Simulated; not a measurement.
# InF3: normal modes, part 2 of 3

The task, for InF3: relax the cell and get the zone-centre phonons.

DFT PBE+D3(BJ), scalar-relativistic, plane waves, PAW. The steps go on from the part before.

## (3) A loose first relaxation

Contents of input.yaml:

```yaml
crystal:
  lattice:
    - [2.3469950194, 1.3550382062, 7.2169356788]
    - [-2.3469950194, 1.3550382062, 7.2169356788]
    - [0.0, -2.7100764125, 7.2169356788]
  atoms:
    - { symbol: In, position: [0.0, 0.0, 0.0] }
    - { symbol: In, position: [0.5, 0.5, 0.5] }
    - { symbol: F, position: [0.25, 0.8333, 0.6667] }
    - { symbol: F, position: [0.6667, 0.25, 0.8333] }
    - { symbol: F, position: [0.8333, 0.6667, 0.25] }
    - { symbol: F, position: [0.75, 0.1667, 0.3333] }
    - { symbol: F, position: [0.3333, 0.75, 0.1667] }
    - { symbol: F, position: [0.1667, 0.3333, 0.75] }
basis:
  ecutwfc: 420
kpoints:
  mp_grid: { grid: [6, 6, 6] }
hamiltonian:
  xc: pbe
  dispersion: d3bj
scf:
  occupations: { method: gaussian, width: 0.1 }
output:
  forces: true
  stress: true
  eigenvalues: true
relax:
  adjacent_minimum: "off"
  f_tol: 0.05
  max_steps: 80
  cell: { stress_tol: 0.5 }
```

Command:

```sh
$ dft run input.yaml --threads 4 --pin off --max-ram 9216MiB --backend cpu --events-out ev --progress --plain --runs-dir out
```

The log of the run:

```text
Warning: RAYON_NUM_THREADS=4 ignored (pool sized by the plan → 4); use --threads N
basis.fft_grid_basis auto: the FFT boxes are laid along the combinations [[1, 0, -1], [0, 1, -1], [0, 0, 1]] of the cell's own vectors, 4.694, 4.694 and 7.709 Å long. The dense box has 32×32×54 points. Along the cell's own vectors, as sized, it would have 54×54×54, 2.85 times as many. Of the 12 symmetry operations that the crystal satisfies within crystal.symmetry.tolerance (time reversal apart; of a slab, those that keep its plane) the dense box along the cell's own vectors carries 12, and the one as laid loses 8 of those. basis.fft_grid_basis: typed keeps the cell's own vectors: state it where this run's energies or levels are differenced outside the engine with another run's, or held beside a run that keeps those vectors.
Engine: dft, aarch64-unknown-linux-gnu
Pseudopotentials: kind: paw
Pseudopotential: In, paw, valence charge 13, recommended cutoff 420 eV (normal), In.paw
Pseudopotential: F, paw, valence charge 7, recommended cutoff 420 eV (normal), F.paw
Functional definition: PBE
  parameter kappa = 0.804
  parameter beta = 0.06672455060314922
  exchange = pbe_x(kappa = kappa, mu = beta*pi^2/3)
  correlation = pbe_c(beta = beta)
Crystal: 8 atoms, lattice volume = 137.711 Å³
Basis set: ecut = 420 eV, 2653 PW (Γ), FFT grids on a1−a3, a2−a3, a3, exchange–correlation on 64×64×108 points (8 copies of the dense FFT grid, shifted against one another)
Bands: 42, of which v1, the nominal top of the filled ones, is band 34 counted from 1 (33 counted from 0)
Symmetry: 12 space group operations
Space group: R-3c (ITA 167), of the structure as read, at distance tolerance 5.2e-5 Å
k-points: 32 of 216
Non-local potential: In, projectors of the file, l = 0: 2, l = 1: 2, l = 2: 2, l = 3: 2
Non-local potential: F, projectors of the file, l = 0: 2, l = 1: 2, l = 2: 1
PAW form: soft (Blöchl's): semilocal exchange-correlation on the pseudo side does not see the compensation charge
PAW one-centre angular grid: In, 590 points (default); XC on 64 Gauss nodes
PAW one-centre angular grid: F, 110 points (default); XC on 64 Gauss nodes
Initial density: superposition of atomic densities (neutral atoms: chi_scale 0, normalization atom), corrected by the library's trained network
Initial wavefunctions: pseudopotential atomic-orbital guess
Functional: x = pbe(κ = 0.804, μ = 0.2195149727645171), c = pbe(β = 0.06672455060314922)
SCF iter   1: F=—  HF=-16043.929548 eV  |F-HF|=—  |Δ(HF+E_count)|=         —  Δρ=2.43e-3  dr2=7.33e-3  ethr=1.77e-3  ⟨swp⟩=5.9  Hψ=5173  notcnv=0  defer=34
preconditioner: auto → LDOS  [insulator: Δε(μ)=0.299 eV  Ē_g=15.361 eV  σ=0.100 eV  W_gap=0.73  n_scr=28 (ndim 8)  ℏωp=26.1 eV  f_vac=0.250  D(μ)=0.83/eV (n_scr^D=2)  ε∞_Penn≈3.9  β→1.0]
SCF iter   2: F=—  HF=-16043.933829 eV  |F-HF|=—  |Δ(HF+E_count)|=   4.28e-3  Δρ=3.87e-3  dr2=1.64e-2  ethr=1.08e-5  ⟨swp⟩=2.0  Hψ=2832  notcnv=0  defer=58
SCF iter   3: F=—  HF=-16043.929727 eV  |F-HF|=—  |Δ(HF+E_count)|=   4.10e-3  Δρ=1.11e-3  dr2=1.06e-3  ethr=1.08e-5  ⟨swp⟩=2.0  Hψ=2376  notcnv=0  defer=58
SCF iter   4: F=—  HF=-16043.929458 eV  |F-HF|=—  |Δ(HF+E_count)|=   2.69e-4  Δρ=1.20e-4  dr2=1.71e-5  ethr=1.56e-6  ⟨swp⟩=2.0  Hψ=1816  notcnv=0  defer=58
SCF iter   5: F=—  HF=-16043.929534 eV  |F-HF|=—  |Δ(HF+E_count)|=   7.63e-5  Δρ=1.53e-5  dr2=1.76e-7  ethr=2.52e-8  ⟨swp⟩=2.1  Hψ=1969  notcnv=0  defer=58
SCF iter   6: F=-16043.929535 eV  HF=-16043.929535 eV  |F-HF|=3.45e-9  |Δ(HF+E_count)|=   2.92e-7  Δρ=1.68e-6  dr2=1.69e-9  ethr=1.47e-10  ⟨swp⟩=9.9  Hψ=6149  notcnv=0
SCF 1 converged in 6 iterations: F = -16043.929535 eV  dr2 = 1.69e-9
relax step   1: F+E_penalty+E_count = -16043.92953459 eV  Δ(F+E_penalty+E_count) = +0.000e0 eV  max|allowed force component| = 4.568e-1 eV/Å  Δτ_max = 0.0000 Å  P = -8.741 GPa  Ω = 137.711 Å³  (6 SCF iters, dr2 threshold 1.00e-7 eV, accepted)
Crystal: 8 atoms, lattice volume = 133.969 Å³
Basis set: ecut = 420 eV, 2591 PW (Γ), FFT grids on a1−a3, a2−a3, a3, exchange–correlation on 64×64×108 points (8 copies of the dense FFT grid, shifted against one another)
Initial density: handed on by an earlier stage of this run
Initial wavefunctions: those handed on with the density
iter 1 solved again at ethr=5.32e-5 eV; its pass at ethr=3.10e-3 eV (dr2=3.62e-2 eV) is discarded
SCF iter   1: F=—  HF=-16045.678707 eV  |F-HF|=—  |Δ(HF+E_count)|=         —  Δρ=8.20e-3  dr2=3.57e-2  ethr=5.32e-5  ⟨swp⟩=2.1  Hψ=6946  notcnv=0
preconditioner: auto → Resta (q_TF=auto, 2.437 Å⁻¹)  ε∞=3.7  [insulator: Δε(μ)=0.561 eV  Ē_g=15.989 eV  σ=0.100 eV  W_gap=1.00  n_scr=28 (ndim 8)  ℏωp=26.5 eV  f_vac=0.246  D(μ)=0.00/eV (n_scr^D=0)  ε∞_Penn≈3.7]
SCF iter   2: F=—  HF=-16045.672732 eV  |F-HF|=—  |Δ(HF+E_count)|=   5.97e-3  Δρ=3.43e-3  dr2=4.44e-3  ethr=5.25e-5  ⟨swp⟩=2.0  Hψ=1892  notcnv=0
SCF iter   3: F=—  HF=-16045.672932 eV  |F-HF|=—  |Δ(HF+E_count)|=   1.99e-4  Δρ=1.52e-3  dr2=9.78e-4  ethr=6.52e-6  ⟨swp⟩=2.8  Hψ=2283  notcnv=0
SCF iter   4: F=—  HF=-16045.673183 eV  |F-HF|=—  |Δ(HF+E_count)|=   2.51e-4  Δρ=2.04e-4  dr2=4.25e-5  ethr=1.44e-6  ⟨swp⟩=3.0  Hψ=2530  notcnv=0
SCF iter   5: F=—  HF=-16045.673233 eV  |F-HF|=—  |Δ(HF+E_count)|=   5.02e-5  Δρ=5.26e-5  dr2=3.88e-6  ethr=6.26e-8  ⟨swp⟩=2.2  Hψ=1859  notcnv=0
SCF iter   6: F=-16045.673237 eV  HF=-16045.673237 eV  |F-HF|=1.83e-7  |Δ(HF+E_count)|=   3.58e-6  Δρ=9.20e-6  dr2=1.75e-7  ethr=1.18e-9  ⟨swp⟩=6.6  Hψ=6008  notcnv=0
SCF 2 converged in 6 iterations: F = -16045.673237 eV  dr2 = 1.75e-7
relax step   2: F+E_penalty+E_count = -16045.67323713 eV  Δ(F+E_penalty+E_count) = -1.744e0 eV  max|allowed force component| = 4.192e-1 eV/Å  Δτ_max = 0.0231 Å  P = -7.684 GPa  Ω = 133.969 Å³  energy of the carried Pulay correction = +1.383e-2 eV  (6 SCF iters, dr2 threshold 8.00e-7 eV, accepted)
Crystal: 8 atoms, lattice volume = 128.803 Å³
Basis set: ecut = 420 eV, 2487 PW (Γ), FFT grids on a1−a3, a2−a3, a3, exchange–correlation on 64×64×108 points (8 copies of the dense FFT grid, shifted against one another)
iter 1 solved again at ethr=4.90e-5 eV; its pass at ethr=3.10e-3 eV (dr2=3.33e-2 eV) is discarded
SCF iter   1: F=—  HF=-16047.121281 eV  |F-HF|=—  |Δ(HF+E_count)|=         —  Δρ=7.85e-3  dr2=3.31e-2  ethr=4.90e-5  ⟨swp⟩=2.1  Hψ=7205  notcnv=0
preconditioner: auto → Resta (q_TF=auto, 2.453 Å⁻¹)  ε∞=3.6  [insulator: Δε(μ)=1.389 eV  Ē_g=16.634 eV  σ=0.100 eV  W_gap=1.00  n_scr=28 (ndim 8)  ℏωp=27.0 eV  f_vac=0.240  D(μ)=0.00/eV (n_scr^D=0)  ε∞_Penn≈3.6]
SCF iter   2: F=—  HF=-16047.113625 eV  |F-HF|=—  |Δ(HF+E_count)|=   7.66e-3  Δρ=3.45e-3  dr2=6.64e-3  ethr=4.87e-5  ⟨swp⟩=2.1  Hψ=2443  notcnv=0
SCF iter   3: F=—  HF=-16047.112801 eV  |F-HF|=—  |Δ(HF+E_count)|=   8.24e-4  Δρ=1.15e-3  dr2=1.01e-3  ethr=9.76e-6  ⟨swp⟩=2.2  Hψ=1901  notcnv=0
SCF iter   4: F=—  HF=-16047.112697 eV  |F-HF|=—  |Δ(HF+E_count)|=   1.05e-4  Δρ=2.96e-4  dr2=1.13e-4  ethr=1.49e-6  ⟨swp⟩=2.0  Hψ=1892  notcnv=0
SCF iter   5: F=—  HF=-16047.112702 eV  |F-HF|=—  |Δ(HF+E_count)|=   5.66e-6  Δρ=9.03e-5  dr2=7.88e-6  ethr=1.67e-7  ⟨swp⟩=3.0  Hψ=2524  notcnv=0
SCF iter   6: F=-16047.112708 eV  HF=-16047.112708 eV  |F-HF|=3.40e-7  |Δ(HF+E_count)|=   5.50e-6  Δρ=1.23e-5  dr2=2.44e-7  ethr=1.18e-9  ⟨swp⟩=4.9  Hψ=6590  notcnv=0
SCF 3 converged in 6 iterations: F = -16047.112708 eV  dr2 = 2.44e-7
relax step   3: F+E_penalty+E_count = -16047.11270803 eV  Δ(F+E_penalty+E_count) = -1.439e0 eV  max|allowed force component| = 4.366e-1 eV/Å  Δτ_max = 0.0216 Å  P = -4.850 GPa  Ω = 128.803 Å³  energy of the carried Pulay correction = +3.356e-2 eV  (6 SCF iters, dr2 threshold 8.00e-7 eV, accepted)
[... from here on, the SCF cycles and remarks between the steps are left out ...]
relax step   4: F+E_penalty+E_count = -16048.47915747 eV  Δ(F+E_penalty+E_count) = -1.366e0 eV  max|allowed force component| = 2.419e-1 eV/Å  Δτ_max = 0.1351 Å  P = -4.818 GPa  Ω = 124.337 Å³  energy of the carried Pulay correction = +5.124e-2 eV  (6 SCF iters, dr2 threshold 8.00e-7 eV, accepted)
relax step   5: F+E_penalty+E_count = -16049.31368007 eV  Δ(F+E_penalty+E_count) = -8.345e-1 eV  max|allowed force component| = 7.408e-2 eV/Å  Δτ_max = 0.1293 Å  P = -2.320 GPa  Ω = 116.169 Å³  energy of the carried Pulay correction = +8.520e-2 eV  (6 SCF iters, dr2 threshold 8.00e-7 eV, accepted)
relax step   6: F+E_penalty+E_count = -16049.71490956 eV  Δ(F+E_penalty+E_count) = -4.012e-1 eV  max|allowed force component| = 8.356e-2 eV/Å  Δτ_max = 0.0409 Å  P = +1.156 GPa  Ω = 111.860 Å³  energy of the carried Pulay correction = +1.040e-1 eV  (6 SCF iters, dr2 threshold 8.00e-7 eV, accepted)
relax step   7: F+E_penalty+E_count = -16049.82293477 eV  Δ(F+E_penalty+E_count) = -1.080e-1 eV  max|allowed force component| = 3.652e-2 eV/Å  Δτ_max = 0.0104 Å  P = -1.199 GPa  Ω = 114.961 Å³  energy of the carried Pulay correction = +9.041e-2 eV  (6 SCF iters, dr2 threshold 8.00e-7 eV, accepted)
relax step   8: F+E_penalty+E_count = -16049.84149546 eV  Δ(F+E_penalty+E_count) = -1.856e-2 eV  max|allowed force component| = 2.332e-3 eV/Å  Δτ_max = 0.0113 Å  P = +0.124 GPa  Ω = 113.265 Å³  energy of the carried Pulay correction = +9.781e-2 eV  (6 SCF iters, dr2 threshold 8.00e-7 eV, accepted)
relax step   9: F+E_penalty+E_count = -16049.91360432 eV  Δ(F+E_penalty+E_count) = -7.211e-2 eV  max|allowed force component| = 1.202e-3 eV/Å  Δτ_max = 0.0000 Å  P = +1.001 GPa  Ω = 113.265 Å³  stress off target by 1.74e0 GPa  SCF on the basis re-selected at this cell (its energy is not comparable with the rows above)  (6 SCF iters)
relax step  10: F+E_penalty+E_count = -16049.93928243 eV  Δ(F+E_penalty+E_count) = -2.568e-2 eV  max|allowed force component| = 4.932e-3 eV/Å  Δτ_max = 0.0245 Å  P = +0.624 GPa  Ω = 115.177 Å³  energy of the carried Pulay correction = -7.945e-3 eV  (6 SCF iters, dr2 threshold 8.00e-7 eV, accepted)
relax step  11: F+E_penalty+E_count = -16049.93859585 eV  Δ(F+E_penalty+E_count) = +6.866e-4 eV  max|allowed force component| = 8.227e-4 eV/Å  Δτ_max = 0.0232 Å  P = -0.037 GPa  Ω = 117.134 Å³  energy of the carried Pulay correction = -1.608e-2 eV  (5 SCF iters, dr2 threshold 8.00e-7 eV, accepted)
relax step  12: F+E_penalty+E_count = -16049.96760675 eV  Δ(F+E_penalty+E_count) = -2.901e-2 eV  max|allowed force component| = 5.193e-4 eV/Å  Δτ_max = 0.0000 Å  P = +0.408 GPa  Ω = 117.134 Å³  stress off target by 6.60e-1 GPa  SCF on the basis re-selected at this cell (its energy is not comparable with the rows above)  (5 SCF iters)
relax step  13: F+E_penalty+E_count = -16049.96711368 eV  Δ(F+E_penalty+E_count) = +4.931e-4 eV  max|allowed force component| = 1.899e-3 eV/Å  Δτ_max = 0.0264 Å  P = +0.181 GPa  Ω = 119.059 Å³  energy of the carried Pulay correction = -8.711e-3 eV  (5 SCF iters, dr2 threshold 8.00e-7 eV, accepted)
iter 1 solved again at ethr=1.61e-7 eV; its pass at ethr=3.10e-3 eV (dr2=1.10e-4 eV) is discarded
SCF iter   1: F=—  HF=-16049.977197 eV  |F-HF|=—  |Δ(HF+E_count)|=         —  Δρ=2.74e-4  dr2=1.25e-5  ethr=1.61e-7  ⟨swp⟩=2.9  Hψ=8418  notcnv=0
preconditioner: auto → Resta (q_TF=auto, 2.485 Å⁻¹)  ε∞=3.4  [insulator: Δε(μ)=4.108 eV  Ē_g=18.090 eV  σ=0.100 eV  W_gap=1.00  n_scr=26 (ndim 8)  ℏωp=28.1 eV  f_vac=0.193  D(μ)=0.00/eV (n_scr^D=0)  ε∞_Penn≈3.4]
SCF iter   2: F=—  HF=-16049.977428 eV  |F-HF|=—  |Δ(HF+E_count)|=   2.32e-4  Δρ=1.26e-4  dr2=3.32e-6  ethr=1.84e-8  ⟨swp⟩=2.0  Hψ=1992  notcnv=0
SCF iter   3: F=—  HF=-16049.977493 eV  |F-HF|=—  |Δ(HF+E_count)|=   6.46e-5  Δρ=4.49e-5  dr2=3.98e-7  ethr=4.88e-9  ⟨swp⟩=2.5  Hψ=2232  notcnv=0
SCF iter   4: F=—  HF=-16049.977499 eV  |F-HF|=—  |Δ(HF+E_count)|=   6.24e-6  Δρ=3.67e-6  dr2=1.63e-8  ethr=5.85e-10  ⟨swp⟩=2.0  Hψ=2432  notcnv=0
SCF iter   5: F=-16049.977499 eV  HF=-16049.977499 eV  |F-HF|=2.93e-10  |Δ(HF+E_count)|=   3.63e-8  Δρ=5.76e-7  dr2=4.09e-10  ethr=1.18e-11  ⟨swp⟩=5.1  Hψ=4747  notcnv=0
SCF 14 converged in 5 iterations: F = -16049.977499 eV  dr2 = 4.09e-10
relax step  14: F+E_penalty+E_count = -16049.97749928 eV  Δ(F+E_penalty+E_count) = -1.039e-2 eV  max|allowed force component| = 2.208e-3 eV/Å  Δτ_max = 0.0000 Å  P = +0.239 GPa  Ω = 119.059 Å³  stress off target by 3.44e-1 GPa  SCF on the basis re-selected at this cell (its energy is not comparable with the rows above)  (5 SCF iters)
basis re-selected at this cell: Δ(F+E_penalty+E_count) = -1.039e-2 eV, ΔP = +0.058 GPa vs the last step (what re-selecting the basis moved, of the pressure what is left beyond the Pulay correction that the steps carried, after the strain that the cell walked since its last selection, with what the two solves' SCF thresholds leave and, on support functions, any second-order correction that the steps lacked; it is no measure of the basis error at this ecutwfc). This SCF's stress stands 3.44e-1 GPa from its target on what of the cell is left free (relax.cell.stress_tol is 5.00e-1 GPa) and its largest allowed force component is 2.21e-3 eV/Å (relax.f_tol is 5.00e-2 eV/Å): within both
SCF converged after 5 iterations
Free energy (F): -16049.977499 eV
Harris-Foulkes:  -16049.977499 eV  (|F-HF|=2.93e-10)
Internal energy: -16049.977499 eV  (E = F + TS)
E sigma→0 (E₀):  -16049.977499 eV
Fermi energy:    3.332249 eV
--- Per-component energies (eV) ---
  E_band       = -404.591130
  E_kinetic    = 1726.762327
  E_local      = -6405.823749  (includes V_loc(G=0)·N_el)
  E_nonlocal   = 1186.419652
  E_hartree    = 2459.862707
  E_xc         = -901.439487
  E_vxc        = -802.789477  (∫ρ·V_xc dr)
  E_paw        = -9530.256184  (= ΣΔE_a)
  E_vpaw       = -1028.899076  (= ΣTr[D̂ρ^β])
  E_aug_tail   = 0.012373  (compensation charges beyond the density's cutoff)
  E_ewald      = -4584.674582
  E_disp       = -0.840557  (pairwise vdW)
  E_smearing   = -0.000000  (= −TS)
  E_closure    = -0.000000  (closes the sum)
  Σ components = -16049.977499   (vs F -16049.977499, Δ=0.00e0)
--- Forces (eV/Å), atoms counted from 1 ---
  atom   1  In    -0.00000000     0.00000000    -0.00000000
  atom   2  In     0.00000000     0.00000000     0.00000000
  atom   3  F     -0.00110395     0.00191210     0.00000000
  atom   4  F     -0.00110395    -0.00191210    -0.00000000
  atom   5  F      0.00220790    -0.00000000     0.00000000
  atom   6  F      0.00110395    -0.00191210    -0.00000000
  atom   7  F      0.00110395     0.00191210     0.00000000
  atom   8  F     -0.00220790     0.00000000    -0.00000000
  max |Σ_I F_I| component: 1.30e-18 eV/Å
--- Stress (GPa, compression-positive) ---
        0.343964       0.000000      -0.000000
        0.000000       0.343964       0.000000
       -0.000000       0.000000       0.030091
  P = ⅓ Tr σ = 0.2393 GPa (2.393 kbar)
--- Band table (eV; the first three rows and the last of 32) ---
  k-point 0: bands = ["-18.9425", "-18.5385", "-18.5385", "-18.4367", "-18.3513", "-18.3513", "-9.7355", "-9.7355", "-9.3132", "-9.3132", "-9.2866", "-9.1668", "-9.1668", "-9.1656", "-8.6711", "-8.6711", "-3.6503", "-1.6400", "-1.6400", "-1.3433", "-0.0154", "0.1350", "0.1445", "0.2251", "0.2251", "0.7187", "0.7187", "0.9930", "1.0532", "1.0532", "1.1075", "1.1075", "1.2468", "1.2468", "5.3850", "10.6943", "11.9026", "12.9046", "12.9046", "13.8934", "14.8538", "14.8538"]
  k-point 1: bands = ["-18.9031", "-18.5333", "-18.5304", "-18.4439", "-18.3860", "-18.3683", "-9.6733", "-9.6723", "-9.3035", "-9.3025", "-9.2772", "-9.1763", "-9.1754", "-9.1724", "-8.7563", "-8.7533", "-3.5577", "-1.8311", "-1.4712", "-1.2768", "-0.0457", "0.0419", "0.2569", "0.2997", "0.4064", "0.5078", "0.7317", "0.9507", "0.9933", "1.0017", "1.0480", "1.0687", "1.1954", "1.2433", "5.7836", "10.1845", "12.2051", "12.5687", "13.0136", "13.9125", "14.5247", "14.9782"]
  k-point 2: bands = ["-18.7961", "-18.5338", "-18.5087", "-18.4795", "-18.4483", "-18.4108", "-9.4983", "-9.4967", "-9.2767", "-9.2742", "-9.2524", "-9.2026", "-9.1994", "-9.1919", "-8.9737", "-8.9678", "-3.2786", "-2.3040", "-1.0511", "-1.0143", "-0.2113", "0.0306", "0.1177", "0.3418", "0.4242", "0.5269", "0.7646", "0.8071", "0.8962", "0.9483", "0.9700", "1.0352", "1.1642", "1.2056", "6.7417", "9.1289", "12.2974", "12.7788", "12.9487", "13.7451", "14.0929", "14.5290"]
  k-point 31: bands = ["-18.6973", "-18.6973", "-18.4472", "-18.4472", "-18.4472", "-18.4472", "-9.2569", "-9.2569", "-9.2569", "-9.2569", "-9.2276", "-9.2276", "-9.2276", "-9.2276", "-9.2246", "-9.2246", "-2.6546", "-2.6546", "-0.5480", "-0.5480", "-0.5480", "-0.5480", "0.2613", "0.2613", "0.3178", "0.3178", "0.7134", "0.7134", "0.7134", "0.7134", "1.1634", "1.1634", "1.1634", "1.1634", "7.7573", "7.7573", "13.1212", "13.1212", "13.8101", "13.8101", "13.8101", "13.8101"]
--- Relaxed structure (11 steps of the walk, 11 accepted, 3 SCFs on fresh bases) ---
  F+E_penalty+E_count = -16049.97749928 eV   max|allowed force component| = 2.208e-3 eV/Å   (the final SCF, on the basis selected at the relaxed cell)
  cell:  # Å, volume = 119.0591 Å³
    - [2.6346146638604098, 1.5210954853793077, 4.9515116640212185]
    - [-2.6346146638604098, 1.5210954853793077, 4.9515116640212185]
    - [-1.9340037403532237e-34, -3.0421909707929204, 4.951511664010679]
  atoms:
    - { symbol: In, position: [-6.610275525160604e-19, 4.476604474415334e-19, 2.133671050741488e-19] }
    - { symbol: In, position: [0.5, 0.5, 0.49999999999999994] }
    - { symbol: F, position: [0.25, 0.8922535158901751, 0.6077464841098248] }
    - { symbol: F, position: [0.6077464841098251, 0.2500000000000001, 0.8922535158901751] }
    - { symbol: F, position: [0.8922535158901752, 0.607746484109825, 0.24999999999999994] }
    - { symbol: F, position: [0.7500000000000002, 0.10774648410982507, 0.39225351589017504] }
    - { symbol: F, position: [0.3922535158901749, 0.75, 0.1077464841098249] }
    - { symbol: F, position: [0.10774648410982507, 0.3922535158901751, 0.75] }
```

Wall time 40 s (4 threads of Arm Neoverse V1, shared host); peak memory 0.55 GiB.

Relaxation path:

```
step  energy from step 1 (eV/cell)  largest force component (eV/Å)  pressure (GPa)  volume (Å³)
   1                        0.0000                          0.4568           -8.74       137.71
   2                       -1.7437                          0.4192           -7.68       133.97
   3                       -3.1832                          0.4366           -4.85       128.80
   4                       -4.5496                          0.2419           -4.82       124.34
   5                       -5.3841                          0.0741           -2.32       116.17
   6                       -5.7854                          0.0836            1.16       111.86
   7                       -5.8934                          0.0365           -1.20       114.96
   8                       -5.9120                          0.0023            0.12       113.27
   9                       -5.9841                          0.0012            1.00       113.27
  10                       -6.0097                          0.0049            0.62       115.18
  11                       -6.0091                          0.0008           -0.04       117.13
  12                       -6.0381                          0.0005            0.41       117.13
  13                       -6.0376                          0.0019            0.18       119.06
  14                       -6.0480                          0.0022            0.24       119.06
```

Step 1 is the start. Steps 9, 12, 14 each repeat the geometry before them on a plane-wave basis chosen anew, so the energy can jump there without any move.

Lengths and angles in the start's conventional setting:

|  | before | after | change |
| --- | --- | --- | --- |
| a (Å) | 4.694 | 5.269 | +12.3 % |
| b (Å) | 4.694 | 5.269 | +12.3 % |
| c (Å) | 21.651 | 14.855 | -31.4 % |
| volume (Å³/atom) | 17.21 | 14.88 | -13.5 % |
| shortest distance (Å) | 2.290 | 2.100 | -8.3 % |
| space group (0.01 Å) | R-3c | R-3c | same |

The run keeps the 12 symmetry operations of the start, so it could not have lowered the symmetry.

(Part 2 of 3 ends here.)
